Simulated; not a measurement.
**Mg: stress in a strained cell**

Mg is deformed so: equal xy, yz and zx engineering shear strains of +3 %. What stress and forces result, by LAPW, PAW and all-electron datasets made for the crystal?

Computed with an electronic-structure code (DFT PBEsol, scalar-relativistic, unless a step's input says otherwise).

## 1. The starting structure

The structure is cubic, space group Im-3m (No. 229). Conventional cell: a = 2.953 Å, b = 2.953 Å, c = 2.953 Å, α = 90.00°, β = 90.00°, γ = 90.00°. Mg (site symmetry m-3m) is surrounded by 8 Mg at 2.56 Å.

As a file:

```cif
data_structure
_symmetry_space_group_name_H-M 'P 1'
_symmetry_Int_Tables_number 1
_cell_length_a 2.5574
_cell_length_b 2.5574
_cell_length_c 2.5574
_cell_angle_alpha 109.471
_cell_angle_beta 109.471
_cell_angle_gamma 109.471
_cell_volume 12.88
loop_
_atom_site_label
_atom_site_type_symbol
_atom_site_fract_x
_atom_site_fract_y
_atom_site_fract_z
_atom_site_occupancy
Mg1 Mg 0.00000 0.00000 0.00000 1
```

## 2. After the deformation

Space group Im-3m before, R-3m after.

## 3. LAPW, all electrons

input.yaml

```yaml
crystal:
  lattice:
    - [-1.432205, 1.4765, 1.4765]
    - [1.4765, -1.432205, 1.4765]
    - [1.4765, 1.4765, -1.432205]
  atoms:
    - { symbol: Mg, position: [0.0, 0.0, 0.0] }
kpoints:
  mp_grid: { grid: [16, 16, 16] }
  band_path:
    path:
      - [0.0, 0.0, 0.0]
      - [0.0, 0.0, 0.5]
      - [-0.5, 0.5, 0.5]
      - [-0.7422118581, 0.2577881419, 0.2577881419]
      - [0.2577881419, 0.2577881419, 0.2577881419]
      - [0.0, 0.0, 0.0]
      - [-0.5, 0.0, 0.5]
    npoints: 5
scf:
  occupations: { method: fermi_dirac, width: 0.05 }
hamiltonian:
  xc: pbesol
  pseudopotentials: { kind: all_electron, lapw: { basis_error: 0.00025 } }
output:
  forces: true
  stress: true
  eigenvalues: true
```

Launch:

```
$ dft run input.yaml --threads 1 --pin off --max-ram 3072MiB --backend cpu --events-out ev --progress --plain --runs-dir out
```

Standard output, shortened:

```text
LAPW: plane waves up to 8.004 Å⁻¹, error target 2.5e-4 eV per atom; small_component_spin mean_spin; Mg in spheres of 1.266 Å, 10 of its electrons in bands, Dirac shells []
[...]
Pseudopotentials: kind: all_electron
Pseudopotential: Mg, LAPW, valence charge 10, Koelling and Harmon's equation, gaussian nucleus
Functional definition: PBEsol
[...]
Crystal: 1 atoms, lattice volume = 12.867 Å³
Basis set: ecut = 244.0854527375911 eV, 111 PW (Γ), exchange–correlation at level 2
Bands: 9, of which v1, the nominal top of the filled ones, is band 5 counted from 1 (4 counted from 0)
Symmetry: 12 space group operations
Space group: R-3m (ITA 166), of the structure as read, at distance tolerance 2.3e-5 Å
k-points: 417 of 4096
[...]
SCF iter   1: F=—  HF=-5438.481621 eV  |F-HF|=—  |Δ(HF+E_count)|=         —  Δρ=1.49e-2  dr2=1.83e-2  ethr=1.83e-4  ⟨swp⟩=3.3  Hψ=29905  notcnv=0
[...]
SCF iter   5: F=-5438.463413 eV  HF=-5438.463413 eV  |F-HF|=2.81e-9  |Δ(HF+E_count)|=   3.38e-7  Δρ=2.07e-6  dr2=2.75e-10  ethr=1.19e-9  ⟨swp⟩=2.0  Hψ=9347  notcnv=0
[...]
NSCF: frozen V_eff on 31 k-points
SCF converged after 5 iterations
Free energy (F): -5438.463413 eV
[...]
E sigma→0 (E₀):  -5438.462262 eV
Entropy (-TS):   -0.002302 eV (-2.302 meV/atom)
Fermi energy:    11.399871 eV
[...]
--- Forces (eV/Å), atoms counted from 1 ---
  atom   1  Mg    -0.00000000     0.00000000     0.00000000
[...]
--- Stress (GPa, compression-positive) ---
       60.399303      -3.542063      -3.542063
       -3.542063      60.399303      -3.542063
       -3.542063      -3.542063      60.399303
  P = ⅓ Tr σ = 60.3993 GPa (603.993 kbar)
--- Band table (eV; the first three rows and the last of 417) ---
  k-point 0: bands = ["-63.9013", "-30.7115", "-30.7044", "-30.7044", "1.5591", "28.3454", "28.3454", "29.2093", "31.8609"]
[...]
```

It took 11 s on 1 thread of Intel Xeon Platinum 8488C (Sapphire Rapids), shared host; peak memory 0.41 GiB.

Read from it: pressure 60.40 GPa; no gap.

## 4. PAW on the default files

input.yaml

```yaml
crystal:
  lattice:
    - [-1.432205, 1.4765, 1.4765]
    - [1.4765, -1.432205, 1.4765]
    - [1.4765, 1.4765, -1.432205]
  atoms:
    - { symbol: Mg, position: [0.0, 0.0, 0.0] }
kpoints:
  mp_grid: { grid: [16, 16, 16] }
scf:
  occupations: { method: fermi_dirac, width: 0.05 }
hamiltonian:
  xc: pbesol
  pseudopotentials: { kind: paw }
output:
  forces: true
  stress: true
  eigenvalues: true
  efg: { contact_densities: true }
```

Launch:

```
$ dft run input.yaml --threads 1 --pin off --max-ram 3072MiB --backend cpu --events-out ev --progress --plain --runs-dir out
```

Standard output, shortened:

```text
[...]
Pseudopotentials: kind: paw
Pseudopotential: Mg, paw, valence charge 10, recommended cutoff 420 eV (normal)
[... 1 set-up line as earlier in the session ...]
[...]
Crystal: 1 atoms, lattice volume = 12.867 Å³
Basis set: ecut = 420 eV, 243 PW (Γ), exchange–correlation on 36×36×36 points (8 copies of the dense FFT grid, shifted against one another)
Bands: 9, of which v1, the nominal top of the filled ones, is band 5 counted from 1 (4 counted from 0)
[... 2 set-up lines as earlier in the session ...]
k-points: 417 of 4096
[...]
SCF iter   1: F=—  HF=-1910.867685 eV  |F-HF|=—  |Δ(HF+E_count)|=         —  Δρ=3.46e-3  dr2=5.51e-4  ethr=1.77e-3  ⟨swp⟩=5.2  Hψ=25971  notcnv=0
[...]
SCF iter   6: F=-1910.866892 eV  HF=-1910.866892 eV  |F-HF|=1.59e-12  |Δ(HF+E_count)|=  2.07e-10  Δρ=1.42e-7  dr2=9.35e-13  ethr=1.54e-12  ⟨swp⟩=1.1  Hψ=11398  notcnv=0
[...]
SCF converged after 6 iterations
Free energy (F): -1910.866892 eV
[...]
E sigma→0 (E₀):  -1910.865740 eV
Entropy (-TS):   -0.002304 eV (-2.304 meV/atom)
Fermi energy:    11.867681 eV
[...]
--- Forces (eV/Å), atoms counted from 1 ---
  atom   1  Mg    -0.00000000     0.00000000     0.00000000
[...]
--- Stress (GPa, compression-positive) ---
       60.402695      -3.538816      -3.538816
       -3.538816      60.402695      -3.538816
       -3.538816      -3.538816      60.402695
  P = ⅓ Tr σ = 60.4027 GPa (604.027 kbar)
--- PAW observables at the nuclei: V_zz in 10²¹ V/m², potentials from the cell's mean, atoms counted from 1 ---
  atom   1  Mg V_zz =    -0.005798   η = 0.0000   by run symmetry: allowed
            electrostatic potential = -1105.451422 V   contact ρ = 7768.251843 e/Å³
--- Band table (eV; the first three rows and the last of 417) ---
  k-point 0: bands = ["-63.3850", "-30.1855", "-30.1789", "-30.1789", "2.0255", "28.8490", "28.8490", "29.7145", "32.3585"]
[...]
```

It took 2.2 s on 1 thread of Intel Xeon Platinum 8488C (Sapphire Rapids), shared host; peak memory 0.37 GiB.

Read from it: pressure 60.40 GPa; no gap.

## 5. All-electron PAW on datasets made for the crystal

input.yaml: that of step 4 with these lines changed.

```diff
@@ -13,3 +13,3 @@
   xc: pbesol
-  pseudopotentials: { kind: paw }
+  pseudopotentials: { kind: all_electron, datasets: crystal }
 output:
```

Launch:

```
$ dft run input.yaml --threads 1 --pin off --max-ram 3072MiB --backend cpu --events-out ev --progress --plain --runs-dir out
```

Standard output, shortened:

```text
[...]
[... 1 set-up line as earlier in the session ...]
Pseudopotential: Mg, paw, valence charge 10, recommended cutoff 160 eV (normal), Koelling and Harmon's equation, gaussian nucleus
[... 1 set-up line as earlier in the session ...]
[...]
Crystal: 1 atoms, lattice volume = 12.867 Å³
Basis set: ecut = 160 eV, 55 PW (Γ), exchange–correlation on 24×24×24 points (8 copies of the dense FFT grid, shifted against one another)
Bands: 5, of which v1, the nominal top of the filled ones, is band 1 counted from 1 (0 counted from 0)
[... 2 set-up lines as earlier in the session ...]
k-points: 417 of 4096
[...]
SCF iter   1: F=—  HF=-5438.459411 eV  |F-HF|=—  |Δ(HF+E_count)|=         —  Δρ=2.15e-2  dr2=5.85e-2  ethr=2.86e-3  ⟨swp⟩=3.1  Hψ=13141  notcnv=0
[...]
Fermi energy:    11.399904 eV
[...]
  The terms above E_closure are by the made datasets' own strengths, without shells solved beside the bands.
--- Forces (eV/Å), atoms counted from 1 ---
  atom   1  Mg     0.00000000    -0.00000000    -0.00000000
[...]
--- Stress (GPa, compression-positive) ---
       60.399879      -3.541951      -3.541951
       -3.541951      60.399879      -3.541951
       -3.541951      -3.541951      60.399879
  P = ⅓ Tr σ = 60.3999 GPa (603.999 kbar)
  It holds what live shells' own plane waves past their cutoff add
--- PAW observables at the nuclei: V_zz in 10²¹ V/m², potentials from the cell's mean, atoms counted from 1 ---
  atom   1  Mg V_zz =    +0.014391   η = 0.0000   by run symmetry: allowed
            electrostatic potential = -1104.324841 V   contact ρ = 7772.485499 e/Å³
--- Band table (eV; the first three rows and the last of 417) ---
  k-point 0: bands = ["1.5592", "28.3459", "28.3459"]
[...]
```

Run time: 3.8 s. Hardware: 1 thread of Intel Xeon Platinum 8488C (Sapphire Rapids), shared host; peak memory 0.34 GiB.

Result: pressure 60.40 GPa; no gap.

## 6. Side by side

Stress (GPa, compression positive):

```
          method     xx     yy     zz     yz     xz     xy
            LAPW  60.40  60.40  60.40  -3.54  -3.54  -3.54
             PAW  60.40  60.40  60.40  -3.54  -3.54  -3.54
crystal datasets  60.40  60.40  60.40  -3.54  -3.54  -3.54
```

```
          method  pressure (GPa)  Vzz Mg (10²¹ V/m²)  SCF cycles, all passes
            LAPW           60.40                   –                       5
             PAW           60.40               -0.01                       6
crystal datasets           60.40                0.01                       6
```

## 7. Summary of results

| quantity | value |
| --- | --- |
| pressure | LAPW 60.40, PAW 60.40, crystal datasets 60.40 GPa |
| largest shear or deviatoric stress (LAPW) | 3.54 GPa |

In words: The largest part of the stress beyond the pressure is 3.54 GPa in size. No run of the undeformed cell stands beside it, so the pressure holds what the given cell had before the change. PAW: stress within 0.01 GPa of LAPW. Crystal datasets: stress within 0.01 GPa of LAPW.
